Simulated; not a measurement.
# C₃H₉BO₂: inputs that go wrong

Aim: try 4 inputs for C₃H₉BO₂ as typed, read how each ends, and find what has to change.

The runs use an electronic-structure code, Gaussian basis; the settings change from run to run.

## 1. The molecule

An earlier PBE0-D4 in a triple-zeta def2 set relaxation fixed the geometry.

SMILES `CC(C)B(O)O`, 15 atoms, charge 0, spin multiplicity 1.

Atoms are counted from 1 here; the program's logs count them from 0.

Bond lengths: C1–C2 1.533 Å, C1–H7 1.094 Å, C1–H8 1.095 Å, C1–H9 1.092 Å, C2–C3 1.523 Å, C2–B4 1.577 Å, C2–H10 1.099 Å, C3–H11 1.092 Å, C3–H12 1.093 Å, C3–H13 1.094 Å, B4–O5 1.369 Å, B4–O6 1.371 Å, O5–H14 0.960 Å, O6–H15 0.959 Å. Angles: C2–C1–H7 110.8°, C2–C1–H8 111.0°, C2–C1–H9 111.7°, H7–C1–H8 107.2°, H7–C1–H9 108.1°, H8–C1–H9 107.9°, C1–C2–C3 111.1°, C1–C2–B4 109.9°, C1–C2–H10 107.0°, C3–C2–B4 113.8°, C3–C2–H10 108.7°, B4–C2–H10 106.2°, C2–C3–H11 111.9°, C2–C3–H12 111.0°, C2–C3–H13 111.0°, H11–C3–H12 107.1°, H11–C3–H13 107.9°, H12–C3–H13 107.7° and more.

## 2. Input 1

File in.yaml:

```yaml
crystal:
  periodic: [false, false, false]
  atoms:
    - {symbol: C, position_ang: [-0.791736, -1.247368, 0.666638]}
    - {symbol: C, position_ang: [-0.119177, -0.379882, -0.402989]}
    - {symbol: C, position_ang: [1.327959, -0.802973, -0.620938]}
    - {symbol: B, position_ang: [-0.287310, 1.144961, -0.039371]}
    - {symbol: O, position_ang: [0.817769, 1.882264, 0.289674]}
    - {symbol: O, position_ang: [-1.555618, 1.664569, -0.052307]}
    - {symbol: H, position_ang: [-0.747965, -2.306002, 0.393525]}
    - {symbol: H, position_ang: [-0.287400, -1.140489, 1.632423]}
    - {symbol: H, position_ang: [-1.840562, -0.976595, 0.804792]}
    - {symbol: H, position_ang: [-0.675241, -0.534891, -1.337855]}
    - {symbol: H, position_ang: [1.807888, -0.220147, -1.410414]}
    - {symbol: H, position_ang: [1.918691, -0.661787, 0.288100]}
    - {symbol: H, position_ang: [1.390283, -1.859981, -0.897211]}
    - {symbol: H, position_ang: [0.652632, 2.800149, 0.516460]}
    - {symbol: H, position_ang: [-1.631912, 2.587470, 0.198773]}
basis:
  gaussian: {orbitals: aug-pcseg-2}
hamiltonian: {xc: {name: SPW92}}
accuracy: high
scf: {lower_state_search: off}
output: {forces: true}
```

Run with:

```sh
dft run in.yaml --threads 4 --pin off --events-out ev --progress --plain --max-ram 11315MiB
```

Standard output:

```text
Functional definition: SPW92
  name "SPW92"
  cite "Dirac, Proc. Camb. Phil. Soc. 26, 376 (1930) doi:10.1017/S0305004100016108"
  cite "Slater, Phys. Rev. 81, 385 (1951) doi:10.1103/PhysRev.81.385"
  cite "Perdew & Wang, Phys. Rev. B 45, 13244 (1992) doi:10.1103/PhysRevB.45.13244"
  exchange = slater_x
  correlation = pw_c
these checks for a lower state are left out or cut short: stability, starts, cluster_reference, orbital_swaps, neighbouring_geometries, increment
7149 factors; integrals over basis functions are off by at most 3.4e-9 eV
Error: with its mean field the run needs 11.11 GiB of memory, and 11.04 GiB are given
refused for memory
```

Wall time 55 s (4 threads of Arm Neoverse V2, shared host); peak memory 6.7 GiB.

**Diagnosis.** The program refused the input before any cycle. Its message: «with its mean field the run needs 11.11 GiB of memory, and 11.04 GiB are given» The memory limit is under what the program plans for this job. It asks for 11.11 GiB, and 11.04 GiB are there. Fix: raise the memory limit.

## 3. Input 2

File in.yaml:

```yaml
crystal:
  periodic: [false, false, false]
  atoms:
    - {symbol: C, position_ang: [-0.776251, -1.499347, 0.712444]}
    - {symbol: C, position_ang: [0.222280, -0.289452, -0.676663]}
    - {symbol: C, position_ang: [1.281278, -0.936338, -0.502216]}
    - {symbol: B, position_ang: [-0.115086, 1.078052, 0.102960]}
    - {symbol: O, position_ang: [0.778905, 2.029367, 0.226586]}
    - {symbol: O, position_ang: [-1.596474, 1.669340, 0.131134]}
    - {symbol: H, position_ang: [-0.999937, -2.135665, 0.855474]}
    - {symbol: H, position_ang: [-0.310829, -1.183574, 1.649835]}
    - {symbol: H, position_ang: [-2.101059, -1.001007, 0.751696]}
    - {symbol: H, position_ang: [-0.598025, -0.594895, -1.347396]}
    - {symbol: H, position_ang: [1.720508, -0.112726, -1.604183]}
    - {symbol: H, position_ang: [1.953355, -0.704522, 0.307643]}
    - {symbol: H, position_ang: [1.383874, -1.745090, -0.826182]}
    - {symbol: H, position_ang: [0.702644, 2.814009, 0.378923]}
    - {symbol: H, position_ang: [-1.604627, 2.761199, 0.494585]}
basis:
  gaussian: {orbitals: aug-cc-pVTZ}
hamiltonian: {xc: {name: PBE0}, dispersion: d2}
output: {forces: true}
```

The command is unchanged.

Standard output:

```text
Error: YAML parse error: error: line 21 column 45: hamiltonian.dispersion: `d2` is not `none`, `rvv10`, `d3bj`, `d3bjatm`, `d4` or a map `{method: …, s8: …, a1: …, a2_bohr: …}` (numbers without units, a2 in bohr) or `{method: …, functional: …}`
  --> <input>:21:45
   |
19 | basis:
20 |   gaussian: {orbitals: aug-cc-pVTZ}
21 | hamiltonian: {xc: {name: PBE0}, dispersion: d2}
   |                                             ^ hamiltonian.dispersion: `d2` is not `none`, `rvv10`, `d3bj`, `d3bjatm`, `d4` or a map `{method: …, s8: …, a1: …, a2_bohr: …}` (numbers without units, a2 in bohr) or `{method: …, functional: …}`
22 | output: {forces: true}
   |
```

Wall time 0.05 s (4 threads of Arm Neoverse V2, shared host).

What is wrong: Refused before any calculation. d2 isn't among the dispersion terms that the program offers. Its coordinates are also moved off the relaxed structure (shortest distance 0.69 Å, against 0.96 Å), and have to be restored too. Cure: name d3bj, d3bjatm, d4 or rvv10, or leave the key out.

## 4. Input 3

File in.yaml:

```yaml
crystal:
  periodic: [false, false, false]
  atoms:
    - {symbol: C, position_ang: [-0.791736, -1.247368, 0.666638]}
    - {symbol: C, position_ang: [-0.119177, -0.379882, -0.402989]}
    - {symbol: C, position_ang: [1.327959, -0.802973, -0.620938]}
    - {symbol: B, position_ang: [-0.287310, 1.144961, -0.039371]}
    - {symbol: O, position_ang: [0.817769, 1.882264, 0.289674]}
    - {symbol: O, position_ang: [-1.555618, 1.664569, -0.052307]}
    - {symbol: H, position_ang: [-0.747965, -2.306002, 0.393525]}
    - {symbol: H, position_ang: [-0.287400, -1.140489, 1.632423]}
    - {symbol: H, position_ang: [-1.840562, -0.976595, 0.804792]}
    - {symbol: H, position_ang: [-0.675241, -0.534891, -1.337855]}
    - {symbol: H, position_ang: [1.807888, -0.220147, -1.410414]}
    - {symbol: H, position_ang: [1.918691, -0.661787, 0.288100]}
    - {symbol: H, position_ang: [1.390283, -1.859981, -0.897211]}
    - {symbol: H, position_ang: [0.652632, 2.800149, 0.516460]}
    - {symbol: H, position_ang: [-1.631912, 2.587470, 0.198773]}
basis:
  gaussian: {orbitals: cc-pVTZ-PP}
total_charge: 1
magnetization: {spin_polarized: true, initial_magnetization: 1}
hamiltonian: {xc: {name: wB97X}}
accuracy: high
output: {forces: true}
```

Same command.

Standard output:

```text
Functional definition: wB97X
  name "wB97X"
  cite "Chai & Head-Gordon, J. Chem. Phys. 128, 084106 (2008) doi:10.1063/1.2834918"
  cite "Becke, J. Chem. Phys. 107, 8554 (1997) doi:10.1063/1.475007"
  parameter omega = 0.3/bohr
  parameter cx = 0.157706
  parameter cx1 = 0.726479
  parameter cx2 = 1.04760
  parameter cx3 = -5.70635
  parameter cx4 = 13.2794
  parameter css1 = -4.33879
  parameter css2 = 18.2308
  parameter css3 = -31.7430
  parameter css4 = 17.2901
  parameter cos1 = 2.37031
  parameter cos2 = -11.3995
  parameter cos3 = 6.58405
  parameter cos4 = -3.78132
  # The coefficients of nought are those of the uniform gas.
  exchange = spin_sum(e_x_unif_sr(omega)*poly(b97_u_x, 1 - cx, cx1, cx2, cx3, cx4)) + cx*exact_x_sr(omega)
      + exact_x_lr(omega)
  correlation = spin_sum(e_c_pw_same_spin*poly(b97_u_same, 1, css1, css2, css3, css4))
      + integral(e_c_pw_opposite_spin*poly(b97_u_opposite, 1, cos1, cos2, cos3, cos4))
Error: <dir> the basis set cc-pVTZ-PP has no functions for C
```

It took 0.1 s on 4 threads of Arm Neoverse V2, shared host.

What is wrong: Refused before any calculation. The basis set is misnamed or doesn't suit the job. It also asks for charge 1 and multiplicity 2, another species or state than the molecule above. Fix: name an orbital basis set that the library holds for every element here, and set charge and spin to those of the species named.

## 5. Input 4

File in.yaml:

```yaml
crystal:
  periodic: [false, false, false]
  atoms:
    - {symbol: C, position_ang: [-0.718788, -1.224505, 0.641290]}
    - {symbol: C, position_ang: [-0.087820, -0.328226, -0.386275]}
    - {symbol: C, position_ang: [1.323971, -0.826548, -0.666234]}
    - {symbol: B, position_ang: [-0.319716, 1.139572, -0.053263]}
    - {symbol: O, position_ang: [0.877402, 1.919428, 0.297159]}
    - {symbol: O, position_ang: [-1.571839, 1.703051, -0.034837]}
    - {symbol: H, position_ang: [-0.775580, -2.265261, 0.378113]}
    - {symbol: H, position_ang: [-0.323834, -1.125834, 1.620276]}
    - {symbol: H, position_ang: [-1.842500, -0.955281, 0.837134]}
    - {symbol: H, position_ang: [-0.675171, -0.489924, -1.333239]}
    - {symbol: H, position_ang: [1.811544, -0.218814, -1.451526]}
    - {symbol: H, position_ang: [1.904982, -0.694885, 0.227286]}
    - {symbol: H, position_ang: [1.366229, -1.900169, -0.898296]}
    - {symbol: H, position_ang: [0.648605, 2.815543, 0.530613]}
    - {symbol: H, position_ang: [-1.631853, 2.614713, 0.237771]}
basis:
  gaussian: {orbitals: aug-cc-pVTZ, final_grid: {core_spheres: 1, valence_spheres: 1, degree: 5}}
hamiltonian: {xc: {name: r2SCAN}}
output: {forces: true}
```

Same command.

Standard output (excerpt; [...] marks lines left out):

```text
Functional definition: r2SCAN
  name "r2SCAN"
  cite "Furness, Kaplan, Ning, Perdew & Sun, J. Phys. Chem. Lett. 11, 8208 (2020) doi:10.1021/acs.jpclett.0c02405"
  cite "Furness, Kaplan, Ning, Perdew & Sun, J. Phys. Chem. Lett. 11, 9248 (2020) doi:10.1021/acs.jpclett.0c03077"
  parent r2scan
[...]
1840 factors; their error is unknown
[...]
a density is far from that of the atoms, so the factors are made again for it
2961 factors; integrals over basis functions are off by at most 9.3e-4 eV
mean field -7998.25840700 eV, -293.9305750430 hartree, gradient 2.0e-5 eV, S^2 0.000000; 0 other end points of the search recorded, 0 dependent functions left out
[...]
reference -7998.25843372 eV, -293.9305760249 hartree; 24, 24 occupied and 459, 459 virtual orbitals, 2961 factors
Total energy: -7998.25843372 eV, -293.9305760249 hartree
[...]
Atom 5 at    -1.571839     1.703051    -0.034837 Å, force     9.684263     6.747194    -0.279746 eV/Å
Atom 6 at    -0.775580    -2.265261     0.378113 Å, force     3.102327     5.957289     1.647084 eV/Å
Atom 7 at    -0.323834    -1.125834     1.620276 Å, force    -3.419389     0.391318    -3.149752 eV/Å
Atom 8 at    -1.842500    -0.955281     0.837134 Å, force     6.071949    -0.278510    -0.967032 eV/Å
Atom 9 at    -0.675171    -0.489924    -1.333239 Å, force     3.590438     1.116955     5.512387 eV/Å
Atom 10 at     1.811544    -0.218814    -1.451526 Å, force    -2.155707    -2.431246     4.013083 eV/Å
Atom 11 at     1.904982    -0.694885     0.227286 Å, force    -4.291813     0.287350    -5.602249 eV/Å
Atom 12 at     1.366229    -1.900169    -0.898296 Å, force     1.052538     4.363113    -3.564214 eV/Å
Atom 13 at     0.648605     2.815543     0.530613 Å, force     0.973645    -8.960485    -1.998266 eV/Å
Atom 14 at    -1.631853     2.614713     0.237771 Å, force     5.143661   -10.636207    -1.409409 eV/Å
Dipole moment:    -0.137638     0.446803     0.052317 e Å
```

It took 38 s on 4 threads of Arm Neoverse V2, shared host; peak memory 3.7 GiB.

**Diagnosis.** The run converged, but a converged run isn't a right one. The integration grid is far too coarse. Its coordinates are also moved off the relaxed structure (shortest distance 0.95 Å, against 0.96 Å), and have to be restored too. Its energy carries the error of the grid. To mend it, drop final_grid and take the default grid.

## 6. How the tries ended

| input | level | ended | cause | time |
| --- | --- | --- | --- | --- |
| 1 | SPW92/aug-pcseg-2 | refused | the memory limit is under what the program plans for this job | 55 s |
| 2 | PBE0/aug-cc-pVTZ | refused | d2 isn't among the dispersion terms that the program offers | 0.05 s |
| 3 | wB97X/cc-pVTZ-PP | refused | the basis set is misnamed or doesn't suit the job | 0.1 s |
| 4 | r2SCAN/aug-cc-pVTZ | converged | the integration grid is far too coarse | 38 s |

**Reading.** 3 refused, 1 converged. The dangerous case is the input that converges on a wrong geometry, charge, spin, basis or grid: often only a look at the input shows it.
